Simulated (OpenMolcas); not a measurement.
**Fe³⁺ among point charges: CASSCF and CASPT2 levels and susceptibility**

Aim: the splitting of the states of Fe³⁺ in the field of 2 point charges, its lowest levels with spin-orbit coupling and its magnetic susceptibility.

The numbers are computed with OpenMolcas 26.06 (state-averaged CASSCF and CASPT2, spin-orbit coupling by RASSI with atomic mean-field integrals), except any that are marked as measured or tabulated.

## 1. The system

| Quantity | Value |
| --- | --- |
| Species | Fe³⁺ (iron, Z = 26, 23 electrons) |
| Basis | ANO-RCC-VDZP [5s4p2d1f], 34 functions |
| Scalar Hamiltonian | DKH2, point nucleus |
| Inactive shells | 1s 2s 2p 3s 3p |
| Active space | 5 electrons in 5 orbitals (3d) |
| Some configurations of this space | 3d⁵ |
| Orbitals | optimised for each spin and parity, averaged over all roots |

The outer shells:

3d5
```
3d [↑ ][↑ ][↑ ][↑ ][↑ ]
```

The ion sits among 2 point charges of -3 e arranged as a linear pair (D∞h), 1.94 Å from the ion.

The work runs as a chain of OpenMolcas steps in one folder; each step below is one input file. Labels, J, g values, rates, χT and fits are worked out afterwards by a script from the matrices that RASSI stores. The input lists half of the charges; inversion (Group=XYZ) makes the rest.

## 2. One- and two-electron integrals

Contents of a.inp:

```
&GATEWAY
Coord
1

Fe 0.0 0.0 0.0
Basis=ANO-RCC-VDZP
Group=XYZ
NoMove
AngMom=0.0 0.0 0.0
AMFI
XField
1 Angstrom 0
0.000000 0.000000 1.940000 -3.000000
&SEWARD
```

Started as:

```
$ OMP_NUM_THREADS=1 MOLCAS_MEM=1689 MOLCAS_PROJECT=a pymolcas a.inp > a.log
```

Log:

```text
Basis set label: FE.ANO-RCC...5S4P2D1F.

      Electronic valence basis set:
      ------------------
      Associated Effective Charge  26.000000 au
      Associated Actual Charge     26.000000 au
      Nuclear Model: Point charge

      Shell  nPrim  nBasis  Cartesian Spherical Contaminant
         s      21       5        X
         p      15       4        X
         d      10       2                 X
         f       6       1                 X
                  Relativistic Douglas-Kroll-Hess integrals:
                    - DKH order of Hamiltonian: 2
                    - DKH order of Properties : 0
                  Atomic mean-field integrals
```

## 3. Reference wave functions, sextets of even parity, 1 root

Contents of a.inp:

```
&RASSCF
FileOrb=start.orb
Symmetry=1
Spin=6
nActEl=5 0 0
Inactive=3 6
Ras2=5 0
CIRoot=1 1 1
SDav=1
CIMx=300
Iter=120 100
PrWF=0.3
OrbListing=Nothing
MaxOrb=0
>>> COPY $Project.JobIph JOB001
```

Started as:

```
$ OMP_NUM_THREADS=1 MOLCAS_MEM=1689 MOLCAS_PROJECT=a pymolcas a.inp > a.log
```

start.orb holds the contracted functions of the basis, ordered by shell, or the orbitals of the step before.

Log (excerpt; [...] marks lines left out):

```text
[...]
      Number of active orbitals                  5
[...]
      Spin quantum number                      2.5
[...]
      Active orbitals                            5   0
[...]
      Number of CSFs                             1
      Number of root(s) required                 1
[...]
      Convergence after 10 iterations
[...]
      Natural orbitals and occupation numbers for root  1
      sym 1:   1.000000   1.000000   1.000000   1.000000   1.000000
::    RASSCF root number  1 Total energy:  -1274.40680065
```

## 4. CASSCF: quartets of even parity, 24 roots

Contents of a.inp:

```
&RASSCF
FileOrb=start.orb
Symmetry=1
Spin=4
nActEl=5 0 0
Inactive=3 6
Ras2=5 0
CIRoot=24 24 1
SDav=24
CIMx=300
Iter=120 100
PrWF=0.3
OrbListing=Nothing
MaxOrb=0
>>> COPY $Project.JobIph JOB002
```

Log (excerpt; [...] marks lines left out):

```text
[...]
      Number of active orbitals                  5
[...]
      Spin quantum number                      1.5
[...]
      Active orbitals                            5   0
[...]
      Number of CSFs                            24
      Number of root(s) required                24
[...]
      Convergence after  8 iterations
[...]
      Natural orbitals and occupation numbers for root  1
      sym 1:   1.742641   1.000000   0.257359   1.000000   1.000000
      Natural orbitals and occupation numbers for root  2
      sym 1:   1.742641   1.000000   0.257359   1.000000   1.000000
      Natural orbitals and occupation numbers for root  3
      sym 1:   1.352635   0.647365   1.000000   0.647365   1.352635
::    RASSCF root number  1 Total energy:  -1274.26667596
::    RASSCF root number  2 Total energy:  -1274.26667596
::    RASSCF root number  3 Total energy:  -1274.26165793
[...]
::    RASSCF root number 21 Total energy:  -1274.10208099
::    RASSCF root number 22 Total energy:  -1274.10208099
::    RASSCF root number 23 Total energy:  -1274.07949513
::    RASSCF root number 24 Total energy:  -1274.07949513
```

## 5. Reference wave functions, doublets of even parity, 75 roots

Contents of a.inp:

```
&RASSCF
FileOrb=start.orb
Symmetry=1
Spin=2
nActEl=5 0 0
Inactive=3 6
Ras2=5 0
CIRoot=75 75 1
SDav=75
CIMx=300
Iter=120 100
PrWF=0.3
OrbListing=Nothing
MaxOrb=0
>>> COPY $Project.JobIph JOB003
```

Log (excerpt; [...] marks lines left out):

```text
[...]
      Number of active orbitals                  5
[...]
      Spin quantum number                      0.5
[...]
      Active orbitals                            5   0
[...]
      Number of CSFs                            75
      Number of root(s) required                75
[...]
      Convergence after  7 iterations
[...]
      Natural orbitals and occupation numbers for root  1
      sym 1:   1.279475   1.000000   0.441050   1.000000   1.279475
      Natural orbitals and occupation numbers for root  2
      sym 1:   1.279475   1.000000   0.441050   1.000000   1.279475
      Natural orbitals and occupation numbers for root  3
      sym 1:   1.318243   0.762845   0.837823   0.762845   1.318243
::    RASSCF root number  1 Total energy:  -1274.18493428
::    RASSCF root number  2 Total energy:  -1274.18493428
::    RASSCF root number  3 Total energy:  -1274.18388644
[...]
::    RASSCF root number 27 Total energy:  -1274.14476057
::    RASSCF root number 28 Total energy:  -1274.14442674
::    RASSCF root number 29 Total energy:  -1274.14442674
::    RASSCF root number 30 Total energy:  -1274.13062974
```

## 6. RASSI: spin-orbit coupling between the states

Contents of a.inp:

```
&RASSI
NrOfJobIphs=3 1 24 75
1
1 2 3 4 5 6 7 8 9 10 11 12 13 14 15 16 17 18 19 20 21 22 23 24
1 2 3 4 5 6 7 8 9 10 11 12 13 14 15 16 17 18 19 20 21 22 23 24 25 26 27
28 29 30 31 32 33 34 35 36 37 38 39 40 41 42 43 44 45 46 47 48 49 50 51
52 53 54 55 56 57 58 59 60 61 62 63 64 65 66 67 68 69 70 71 72 73 74 75
IphNames
JOB001
JOB002
JOB003
EJob
SpinOrbit
DIPRint=1.0
SOCoupling=1000.0
Subsets=2
Property=9
'ANGMOM' 1 'ANGMOM' 2 'ANGMOM' 3 'MLTPL  1' 1 'MLTPL  1' 2 'MLTPL  1' 3
'AMFI' 1 'AMFI' 2 'AMFI' 3
SOProperty=3
'ANGMOM' 1 'ANGMOM' 2 'ANGMOM' 3
```

Started as:

```
$ OMP_NUM_THREADS=1 MOLCAS_MEM=1689 MOLCAS_PROJECT=a pymolcas a.inp > a.log
```

Log (excerpt; [...] marks lines left out):

```text
SPIN-FREE ENERGIES:
  (Shifted by EMIN (a.u.) =      -1274.4068006503)
 SF State       Relative EMIN(au)   Rel lowest level(eV)    D:o, cm**(-1)      L_eff
     1             0.0000000000        0.0000000000              0.0000         0.0
     2             0.1401246865        3.8129869681          30753.8139         3.6
     3             0.1401246865        3.8129869681          30753.8139         3.6
     4             0.1451427196        3.9495346048          31855.1449         3.9
     5             0.1451427196        3.9495346048          31855.1449         3.9
     6             0.1555984327        4.2340490502          34149.9086         2.2
     7             0.1555984327        4.2340490502          34149.9086         2.2
     8             0.1642620467        4.4697979997          36051.3522         3.5
     9             0.1642620467        4.4697979997          36051.3522         3.5
    10             0.1651856660        4.4949309606          36254.0632         4.0
[...]
Eigenvalues of complex Hamiltonian:
   -----------------------------------
  (Shifted by EMIN (a.u.) =      -1274.4068006503)
 SO State       Relative EMIN(au)   Rel lowest level(eV)    D:o, cm**(-1)     J-value
     1            -0.0001373344        0.0000000000              0.0000         1.2
     2            -0.0001373344        0.0000000000              0.0000         1.2
     3            -0.0001320770        0.0001430600              1.1539         2.1
     4            -0.0001320770        0.0001430600              1.1539         2.1
     5            -0.0001294559        0.0002143849              1.7291         2.5
     6            -0.0001294559        0.0002143849              1.7291         2.5
     7             0.1382863103        3.7666992604          30380.4784         3.0
     8             0.1382863103        3.7666992604          30380.4784         3.0
     9             0.1391223801        3.7894498778          30563.9745         3.1
    10             0.1391223801        3.7894498778          30563.9745         3.1
    11             0.1401842501        3.8183448331          30797.0280         3.1
[...]
```

These steps took 38 s in all on 1 thread, shared host.

Spin-free states, with their symmetry labels:

| state | degeneracy | E (cm-1) | free-ion L (%) |
| --- | --- | --- | --- |
| 6Sigma | 1 | 0 | S (100) |
| 4Delta | 2 | 30754 | G (65) |
| 4Phi | 2 | 31855 | G (85) |
| 4Pi | 2 | 34150 | D (39) |
| 4Pi | 2 | 36051 | G (77) |
| 4Gamma | 2 | 36254 | G (100) |
| 4Sigma | 1 | 37379 | G (100) |
| 4Sigma | 1 | 42059 | P (100) |
| 4Delta | 2 | 42801 | D (66) |
| 4Sigma | 1 | 44951 | D (100) |
| 2Gamma | 2 | 48694 | I (65) |
| 2Sigma | 1 | 48924 | I (87) |
| 2Pi | 2 | 49085 | I (86) |
| 2Phi | 2 | 49569 | I (79) |
| 2Delta | 2 | 49815 | I (92) |
| 2H | 2 | 50789 | I (89) |
| 4Pi | 2 | 51186 | P (48) |
| 2I | 2 | 52579 | I (100) |
| 2Delta | 2 | 53341 | D (30) |
| 2Pi | 2 | 53790 | F (49) |
| 2Sigma | 1 | 53874 | F (73) |
| 2Phi | 2 | 54084 | F (83) |
| 2Sigma | 1 | 55917 | D (65) |
| 2Delta | 2 | 56481 | D (36) |

With spin-orbit coupling:

```json
{"E (cm-1)": "0.0", "Degeneracy": "2", "2S+1": "6", "g": "0.00 0.00 10.01"}
{"E (cm-1)": "1.2", "Degeneracy": "2", "2S+1": "6", "g": "0.00 0.00 6.01"}
{"E (cm-1)": "1.7", "Degeneracy": "2", "2S+1": "6", "g": "2.00 6.01 6.01"}
{"E (cm-1)": "30380", "Degeneracy": "2", "2S+1": "4", "g": "0.00 0.00 9.96"}
{"E (cm-1)": "30564", "Degeneracy": "2", "2S+1": "4", "g": "0.00 0.00 5.96"}
{"E (cm-1)": "30797", "Degeneracy": "2", "2S+1": "4", "g": "0.00 0.00 1.96"}
{"E (cm-1)": "31075", "Degeneracy": "2", "2S+1": "4", "g": "0.00 0.00 1.99"}
{"E (cm-1)": "31699", "Degeneracy": "2", "2S+1": "4", "g": "0.00 0.00 12.00"}
{"E (cm-1)": "31826", "Degeneracy": "2", "2S+1": "4", "g": "0.00 0.00 8.04"}
{"E (cm-1)": "31939", "Degeneracy": "2", "2S+1": "4", "g": "0.00 0.00 4.06"}
{"E (cm-1)": "32040", "Degeneracy": "2", "2S+1": "4", "g": "0.00 0.00 0.06"}
{"E (cm-1)": "33558", "Degeneracy": "2", "2S+1": "4", "g": "0.00 0.00 7.98"}
{"E (cm-1)": "33978", "Degeneracy": "2", "2S+1": "4", "g": "0.00 0.00 3.98"}
{"E (cm-1)": "34370", "Degeneracy": "2", "2S+1": "4", "g": "0.01 0.04 0.04"}
{"E (cm-1)": "34744", "Degeneracy": "2", "2S+1": "4", "g": "0.19 0.19 4.00"}
{"E (cm-1)": "35905", "Degeneracy": "2", "2S+1": "4", "g": "0.00 0.00 8.00"}
{"E (cm-1)": "35981", "Degeneracy": "2", "2S+1": "4", "g": "0.00 0.00 4.00"}
{"E (cm-1)": "36085", "Degeneracy": "2", "2S+1": "4", "g": "0.00 0.43 0.43"}
{"E (cm-1)": "36214", "Degeneracy": "2", "2S+1": "4", "g": "0.22 0.22 4.00"}
{"E (cm-1)": "36240", "Degeneracy": "2", "2S+1": "4", "g": "0.00 0.00 2.00"}
{"E (cm-1)": "36257", "Degeneracy": "2", "2S+1": "4", "g": "0.00 0.00 14.00"}
{"E (cm-1)": "36266", "Degeneracy": "2", "2S+1": "4", "g": "0.00 0.00 6.00"}
{"E (cm-1)": "36271", "Degeneracy": "2", "2S+1": "4", "g": "0.00 0.00 10.00"}
{"E (cm-1)": "37376", "Degeneracy": "2", "2S+1": "4", "g": "2.00 3.75 3.75"}
```

The table of states holds 24 of 58 computed; the rest, higher up, is left out. Principal g values are given for doublets only; a zero marks a field direction without first-order Zeeman splitting.

Powder χT (cm³ K/mol): 4.32 at 2 K, 4.37 at 5 K, 4.38 at 10 K, 4.38 at 20 K, 4.39 at 50 K, 4.39 at 100 K, 4.39 at 150 K, 4.39 at 200 K, 4.39 at 250 K, 4.39 at 300 K.

Orbitals of the lowest block (energies include the constant potential of the surroundings):

| shell | space | energy (hartree) | mean occupation | ⟨r²⟩ (bohr²) |
| --- | --- | --- | --- | --- |
| 1s | inactive | -263.4038 | 2.000 | 0.00455 |
| 2s | inactive | -32.1903 | 2.000 | 0.0831 |
| 2p | inactive | -27.2586 | 6.000 | 0.0677 |
| 3s | inactive | -3.9831 | 2.000 | 0.753 |
| 3p | inactive | -2.4826 | 6.000 | 0.847 |
| 3d | RAS2 |  | 5.000 | 1.23 |

(Part 1 of 2 ends here.)
